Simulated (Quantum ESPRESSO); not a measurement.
# TeAs (Fm-3m) in Quantum ESPRESSO: further runs, part 2 of 4

Quantum ESPRESSO 7.5. Earlier steps stand in the parts before.

### 3 Phonons, PBEsol, target pressure 2 GPa, at which the enthalpy is minimised

pw.in reads:

```
&CONTROL
  calculation = 'scf'
  prefix = 'pwscf'
  outdir = './tmp'
  pseudo_dir = './pseudo'
  tprnfor = .true.
  tstress = .true.
  disk_io = 'low'
/
&SYSTEM
  ibrav = 0
  nat = 2
  ntyp = 2
  ecutwfc = 84
  nbnd = 23
  occupations = 'smearing'
  smearing = 'mv'
  degauss = 0.01469973
/
&ELECTRONS
  conv_thr = 4d-10
  electron_maxstep = 120
  mixing_beta = 0.5
/
ATOMIC_SPECIES
Te   127.6000 Te.upf
As    74.9216 As.upf
CELL_PARAMETERS bohr
   0.0000000000    5.6080778591    5.6080778591
   5.6080778591    0.0000000000    5.6080778591
   5.6080778591    5.6080778591    0.0000000000
ATOMIC_POSITIONS bohr
Te     5.6080778591    5.6080778591    5.6080778591
As     0.0000000000    0.0000000000    0.0000000000
K_POINTS automatic
8 8 8 0 0 0
```

relax.in reads:

```
&CONTROL
  calculation = 'vc-relax'
  prefix = 'pwscf'
  outdir = './tmp'
  pseudo_dir = './pseudo'
  tprnfor = .true.
  tstress = .true.
  disk_io = 'low'
  nstep = 40
  forc_conv_thr = 0.0001
  etot_conv_thr = 1d-06
/
&SYSTEM
  ibrav = 0
  nat = 2
  ntyp = 2
  ecutwfc = 84
  nbnd = 23
  occupations = 'smearing'
  smearing = 'mv'
  degauss = 0.01469973
/
&ELECTRONS
  conv_thr = 4d-10
  electron_maxstep = 120
  mixing_beta = 0.5
/
&IONS
  ion_dynamics = 'bfgs'
/
&CELL
  cell_dynamics = 'bfgs'
  press = 20
  press_conv_thr = 0.2
/
ATOMIC_SPECIES
Te   127.6000 Te.upf
As    74.9216 As.upf
CELL_PARAMETERS bohr
   0.0000000000    5.6080778591    5.6080778591
   5.6080778591    0.0000000000    5.6080778591
   5.6080778591    5.6080778591    0.0000000000
ATOMIC_POSITIONS bohr
Te     5.6080778591    5.6080778591    5.6080778591
As     0.0000000000    0.0000000000    0.0000000000
K_POINTS automatic
8 8 8 0 0 0
```

scf2.in reads:

```
&CONTROL
  calculation = 'scf'
  prefix = 'pwscf'
  outdir = './tmp'
  pseudo_dir = './pseudo'
  tprnfor = .true.
  tstress = .true.
  disk_io = 'low'
/
&SYSTEM
  ibrav = 0
  nat = 2
  ntyp = 2
  ecutwfc = 84
  nbnd = 23
  occupations = 'smearing'
  smearing = 'mv'
  degauss = 0.01469973
/
&ELECTRONS
  conv_thr = 1d-13
  electron_maxstep = 120
  mixing_beta = 0.5
  startingpot = 'file'
  startingwfc = 'file'
/
ATOMIC_SPECIES
Te   127.6000 Te.upf
As    74.9216 As.upf
CELL_PARAMETERS bohr
   0.0000000000    5.4835653061    5.4835653061
   5.4835653061    0.0000000000    5.4835653061
   5.4835653061    5.4835653061    0.0000000000
ATOMIC_POSITIONS bohr
Te     5.4835653061    5.4835653061    5.4835653061
As     0.0000000000    0.0000000000    0.0000000000
K_POINTS automatic
8 8 8 0 0 0
```

ph.in reads:

```
phonons of TeAs
&INPUTPH
  prefix = 'pwscf'
  outdir = './tmp'
  tr2_ph = 1d-18
  fildyn = 'dyn'
  niter_ph = 90
  alpha_mix(1) = 0.4
/
0.0000000000 0.0000000000 0.0000000000
```

dynmat.in reads:

```
&INPUT
  fildyn = 'dyn'
  asr = 'crystal'
  filout = 'dynmat.disp'
  fileig = 'dynmat.eig'
/
```

Potentials or basis: PseudoDojo 0.4.1 SR PBEsol standard.

Command:

```console
$ OMP_NUM_THREADS=1 mpirun -n 4 pw.x -nk 4 -in pw.in > pw.out
$ OMP_NUM_THREADS=1 mpirun -n 4 pw.x -nk 4 -in relax.in > relax.out
$ OMP_NUM_THREADS=1 mpirun -n 4 pw.x -nk 4 -in scf2.in > scf2.out
$ OMP_NUM_THREADS=1 mpirun -n 4 ph.x -nk 4 -in ph.in > ph.out
$ OMP_NUM_THREADS=1 mpirun -n 1 dynmat.x -in dynmat.in > dynmat.out
```

pw.out:

```text
This program is part of the open-source Quantum ESPRESSO suite
     for quantum simulation of materials; please cite
[... 6 lines left out ...]
     using ibrav=0 with symmetry is DISCOURAGED, use correct ibrav instead

     K-points division:     npool     =       4
     Subspace diagonalization in iterative solution of the eigenvalue problem:
     a serial algorithm will be used

     G-vector sticks info
     --------------------
     sticks:   dense  smooth     PW     G-vecs:    dense   smooth      PW
     Sum        1459    1459    421                36661    36661    5769

     Using Slab Decomposition

     bravais-lattice index     =            0
     lattice parameter (alat)  =       7.9310  a.u.
     unit-cell volume          =     352.7541 (a.u.)^3
     number of atoms/cell      =            2
     number of atomic types    =            2
     number of electrons       =        31.00
     number of Kohn-Sham states=           23
     kinetic-energy cutoff     =      84.0000  Ry
     charge density cutoff     =     336.0000  Ry
     scf convergence threshold =      4.0E-10
     mixing beta               =       0.5000
     number of iterations used =            8  plain     mixing
     Exchange-correlation= PBESOL
[... 153 lines left out ...]
          k = 0.0000 0.0000 0.0000 (  4621 PWs)   bands (ev):

   -26.8293 -26.8293 -26.8293 -26.8260 -26.8260 -25.4900 -25.4900 -25.4900
   -25.4861 -25.4861  -3.6456   3.5153   8.0158   8.0158   8.0158  12.9041
    12.9041  12.9041  15.5410  15.5410  15.5410  17.6750  17.6750
[... 111 lines left out ...]
   -26.8292 -26.8270 -26.8267 -26.8253 -26.8242 -25.4901 -25.4896 -25.4895
   -25.4885 -25.4872  -0.9907   0.0251   4.5560   6.7145   6.8897  12.7082
    13.1081  14.5697  15.6342  18.8108  19.9967  21.9814  22.7890

          k =-0.7071 0.0000 0.0000 (  4568 PWs)   bands (ev):

   -26.8302 -26.8263 -26.8263 -26.8257 -26.8247 -25.4901 -25.4894 -25.4894
   -25.4889 -25.4859  -1.3833   1.0547   4.1227   6.1614   6.1614  12.6985
    14.6291  14.6291  16.2428  19.9814  21.8352  21.8991  23.0649

          k = 0.3536 0.1768 0.0000 (  4595 PWs)   bands (ev):
[... 31 lines left out ...]
   -26.8282 -26.8282 -26.8268 -26.8250 -26.8240 -25.4899 -25.4899 -25.4896
   -25.4883 -25.4877  -1.0968  -0.1208   5.1579   6.0024   9.1751  10.0060
    13.4880  15.0036  16.1573  16.8481  20.1773  20.9172  23.5570

          k =-0.7071 0.1768-0.0000 (  4580 PWs)   bands (ev):

   -26.8296 -26.8269 -26.8263 -26.8256 -26.8244 -25.4901 -25.4896 -25.4894
   -25.4887 -25.4866  -1.1737   0.5209   4.3397   5.7332   7.2380  12.6967
    13.6316  14.8242  15.9419  19.0541  20.8729  22.8640  23.2832

          k =-0.7071 0.3536 0.0000 (  4600 PWs)   bands (ev):

   -26.8282 -26.8282 -26.8264 -26.8255 -26.8240 -25.4899 -25.4899 -25.4894
   -25.4881 -25.4876  -0.7740  -0.1412   4.9439   4.9439   9.4405   9.9747
    15.3131  15.3131  15.9660  15.9660  21.4641  22.1164  23.8964

     the Fermi energy is    10.5304 ev

!    total energy              =    -421.21313017 Ry
     estimated scf accuracy    <          3.6E-11 Ry
     smearing contrib. (-TS)   =      -0.00004749 Ry
     internal energy E=F+TS    =    -421.21308268 Ry

     The total energy is F=E-TS. E is the sum of the following terms:
     one-electron contribution =    -191.58473114 Ry
     hartree contribution      =     109.35424398 Ry
     xc contribution           =     -95.72719581 Ry
     ewald contribution        =    -243.25539970 Ry

     convergence has been achieved in   8 iterations

     Forces acting on atoms (cartesian axes, Ry/au):

     atom    1 type  1   force =    -0.00000000    0.00000000   -0.00000000
     atom    2 type  2   force =     0.00000000   -0.00000000    0.00000000

     Total force =     0.000000     Total SCF correction =     0.000000

     Computing stress (Cartesian axis) and pressure

          total   stress  (Ry/bohr**3)                   (kbar)     P=      -26.96
  -0.00018329   0.00000000   0.00000000          -26.96        0.00        0.00
   0.00000000  -0.00018329   0.00000000            0.00      -26.96        0.00
   0.00000000   0.00000000  -0.00018329            0.00        0.00      -26.96

=------------------------------------------------------------------------------=
   JOB DONE.
=------------------------------------------------------------------------------=
```

Run time: 7.2 min. Hardware: 4 MPI ranks of Intel Xeon Platinum 8259CL at 2.50GHz (Skylake/Cascade Lake), shared host; peak memory 0.48 GiB.

Results:

```yaml
Free_energy: -5730.9067 eV
Relaxed_volume: 24.43 Å³/atom
Relaxed_cell: a = 4.104 Å, b = 4.104 Å, c = 4.104 Å, α = 60.00°, β = 60.00°, γ = 60.00°
Space_group_after_relaxing_to_0.05_Å: Fm-3m (No. 225)
Pressure_after_relaxing: 2.0 GPa
Band_gap_on_the_k_mesh: none (metal or under the smearing width)
Highest_phonon_frequency_at_Γ: 167 cm⁻¹
```

The path:
| step | energy change (eV) | largest force (eV/Å) | pressure (GPa) | volume (Å³) |
| --- | --- | --- | --- | --- |
| 1 | 0.0000 | 0.0000 | -2.70 | 52.27 |
| 2 | -0.0151 | 0.0000 | -1.18 | 51.03 |
| 3 | -0.0140 | 0.0000 | 1.45 | 49.21 |
| 4 | -0.0101 | 0.0000 | 2.04 | 48.84 |
| 5 | -0.0104 | 0.0000 | 2.00 | 48.87 |

Final structure:
```
CELL_PARAMETERS angstrom
0.00000 2.90178 2.90178
2.90178 0.00000 2.90178
2.90178 2.90178 0.00000
ATOMIC_POSITIONS crystal
Te 0.50000 0.50000 0.50000
As 0.00000 0.00000 0.00000
```

Phonon frequencies in cm⁻¹ (negative: imaginary):
```csv
q point,frequencies
"(0.000, 0.000, 0.000)",-13 -13 -13 167 167 167
```

Optical modes at Γ, degenerate ones joined:
```csv
cm⁻¹,components,symmetry,active in
168,3,T1u,IR
```

(Part 2 of 4 ends here.)
